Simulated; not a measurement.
# Hf in [Xe] 4f14 5d2 6s2: an all-electron calculation

What are the levels of neutral hafnium, how large are its shells, and how does its energy divide?

The numbers are computed with a radial shooting solver on a logarithmic mesh, Libxc functionals (Dirac Kohn-Sham, RPBE, spin-unpolarised, spherical densities, point nucleus; open shells fill j = l - 1/2 first), except any that are marked as measured or tabulated.

## (1) Starting point

```
element       : hafnium (Z = 72)
charge        : 0
electrons     : 72
configuration : [Xe] 4f14 5d2 6s2
```

## (2) The calculation

The run's settings:

```text
Z 72
configuration [Xe] 4f14 5d2 6s2
relativity Dirac
functional rpbe,pbe
spin unpolarised
j_filling energy
nucleus point
c 137.035999084
```

Q: Predict the outcome of this run.

The runs gave:

| quantity | value |
| --- | --- |
| total energy | -15098.1756 hartree |
| exchange-correlation share of it | 2.05 % |
| −T/E | 1.1189 |
| highest occupied level | 5d3/2, -2.770 eV |
| most extended occupied level | 6s1/2, <r> = 3.48 bohr |
| radius at density 0.001 e/bohr³ | 4.98 bohr |
| maxima of the radial density | 4 |
| ionisation energy, NIST | 6.825 (exp.) eV |

6 principal shells are occupied and 4 maxima appear in the radial density; where shells overlap, one shows as a shoulder or not at all. −T/E is 1.119: with relativity the kinetic term as defined here no longer equals −E. The top level binds by 2.770 eV, 41 % of the NIST ionisation energy of 6.825 eV; the potential of a semilocal functional falls off too fast, so its top eigenvalue is too shallow. Spin polarisation and multiplet splitting are left out.

**Sources of the measured values.**

NIST reports: ionisation energy of Hf 6.82507 eV.

Run time: the run behind this took 0.22 s on one thread (processor not recorded).
